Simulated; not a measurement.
**SnPb2O4: from the listed structure to its properties**

The task, for SnPb2O4: relax cell and atoms and compute bands, density of states and charges.

Computed with an electronic-structure code (DFT PBEsol, scalar-relativistic, plane waves, PAW, unless a step's input says otherwise).

**Experimental background.**

From “Pressure-induced Pb–Pb bonding and phase transition in Pb2SnO4”, 2020, pmc:8788844, for a bulk crystal of SnPb2O4: lattice constant a 8.7276 ± 0.0002 Å; lattice constant c 6.297 ± 0.0002 Å.

The results are compared with them further down.

### 1 Starting point

It takes space group P4_2/mbc (No. 135, tetragonal). Conventional cell: a = 8.802 Å, b = 8.802 Å, c = 6.358 Å, α = 90.00°, β = 90.00°, γ = 90.00°. Sn (site symmetry 222) has 6 O at 2.06 to 2.11 Å in its first shell of neighbours. Pb (site symmetry m) is surrounded by 3 O at 2.21 to 2.32 Å. O (site symmetry m) is surrounded by 2 Sn at 2.11 Å and 1 Pb at 2.32 Å. O (site symmetry 2) has 1 Sn at 2.06 Å and 2 Pb at 2.21 Å in its first shell of neighbours.

As a file:

```cif
data_structure
_symmetry_space_group_name_H-M 'P4_2/mbc'
_symmetry_Int_Tables_number 135
_cell_length_a 8.8020
_cell_length_b 8.8020
_cell_length_c 6.3584
_cell_angle_alpha 90.000
_cell_angle_beta 90.000
_cell_angle_gamma 90.000
_cell_volume 492.61
loop_
_atom_site_label
_atom_site_type_symbol
_atom_site_symmetry_multiplicity
_atom_site_Wyckoff_symbol
_atom_site_fract_x
_atom_site_fract_y
_atom_site_fract_z
_atom_site_occupancy
Sn1 Sn 4 d 0.00000 0.50000 0.75000 1
Pb1 Pb 8 h 0.35752 0.66105 0.00000 1
O1 O 8 h 0.37608 0.09606 0.50000 1
O2 O 8 g 0.16528 0.33472 0.75000 1
```

The structure comes from the Materials Project (structure only).

### 2 A first look at the start

input.yaml reads:

```yaml
crystal:
  lattice:
    - [8.80197414, 0.0, 0.0]
    - [0.0, 8.80197414, 0.0]
    - [0.0, 0.0, 6.35837329]
  atoms:
    - { symbol: Sn, position: [0.0, 0.5, 0.75] }
    - { symbol: Sn, position: [0.5, 0.0, 0.25] }
    - { symbol: Sn, position: [0.0, 0.5, 0.25] }
    - { symbol: Sn, position: [0.5, 0.0, 0.75] }
    - { symbol: Pb, position: [0.35752428, 0.6610545, 0.0] }
    - { symbol: Pb, position: [0.64247572, 0.3389455, 0.0] }
    - { symbol: Pb, position: [0.14247572, 0.1610545, 0.0] }
    - { symbol: Pb, position: [0.85752428, 0.8389455, 0.0] }
    - { symbol: Pb, position: [0.8389455, 0.14247572, 0.5] }
    - { symbol: Pb, position: [0.1610545, 0.85752428, 0.5] }
    - { symbol: Pb, position: [0.6610545, 0.64247572, 0.5] }
    - { symbol: Pb, position: [0.3389455, 0.35752428, 0.5] }
    - { symbol: O, position: [0.3760782, 0.09605964, 0.5] }
    - { symbol: O, position: [0.6239218, 0.90394036, 0.5] }
    - { symbol: O, position: [0.1239218, 0.59605964, 0.5] }
    - { symbol: O, position: [0.8760782, 0.40394036, 0.5] }
    - { symbol: O, position: [0.40394036, 0.1239218, 0.0] }
    - { symbol: O, position: [0.59605964, 0.8760782, 0.0] }
    - { symbol: O, position: [0.09605964, 0.6239218, 0.0] }
    - { symbol: O, position: [0.90394036, 0.3760782, 0.0] }
    - { symbol: O, position: [0.1652844, 0.3347156, 0.75] }
    - { symbol: O, position: [0.8347156, 0.6652844, 0.75] }
    - { symbol: O, position: [0.3347156, 0.8347156, 0.25] }
    - { symbol: O, position: [0.6652844, 0.1652844, 0.25] }
    - { symbol: O, position: [0.3347156, 0.8347156, 0.75] }
    - { symbol: O, position: [0.6652844, 0.1652844, 0.75] }
    - { symbol: O, position: [0.1652844, 0.3347156, 0.25] }
    - { symbol: O, position: [0.8347156, 0.6652844, 0.25] }
basis:
  ecutwfc: 420
kpoints:
  mp_grid: { grid: [2, 2, 4] }
hamiltonian:
  xc: pbesol
scf:
  occupations: { method: gaussian, width: 0.1 }
output:
  forces: true
  stress: true
  eigenvalues: true
```

Run with:

```
dft run input.yaml --threads 8 --pin off --max-ram 22528MiB --backend cpu --events-out ev --progress --plain --runs-dir out
```

Standard output (excerpt; [...] marks lines left out):

```text
[...]
SCF converged after 8 iterations
Free energy (F): -126810.436467 eV
[...]
E sigma→0 (E₀):  -126810.436467 eV
Fermi energy:    8.573285 eV
[...]
--- Forces (eV/Å), atoms counted from 1 ---
  atom   1  Sn     0.00000000     0.00000000    -0.00000000
  atom   2  Sn     0.00000000     0.00000000     0.00000000
  atom   3  Sn     0.00000000     0.00000000     0.00000000
  atom   4  Sn     0.00000000     0.00000000     0.00000000
  atom   5  Pb    -0.00816779     0.07704699     0.00000000
  atom   6  Pb     0.00816779    -0.07704699     0.00000000
  atom   7  Pb     0.00816779     0.07704699     0.00000000
  atom   8  Pb    -0.00816779    -0.07704699     0.00000000
[...]
--- Stress (GPa, compression-positive) ---
       -0.485289       0.000000       0.000000
        0.000000      -0.485289       0.000000
        0.000000       0.000000       0.060711
  P = ⅓ Tr σ = -0.3033 GPa (-3.033 kbar)
--- Band table (eV; the first three rows and the last of 9) ---
[...]
```

It took 5.7 s on 8 threads of Intel Xeon 6975P-C (Granite Rapids), shared host; peak memory 3.2 GiB.

From the probe: pressure -0.3 GPa, largest force 0.08 eV/Å, gap on this mesh 2.13 eV. By this gap the next run takes a mesh of 4×4×4 and a smearing of 0.02 eV.

[end of part 1 of 3]
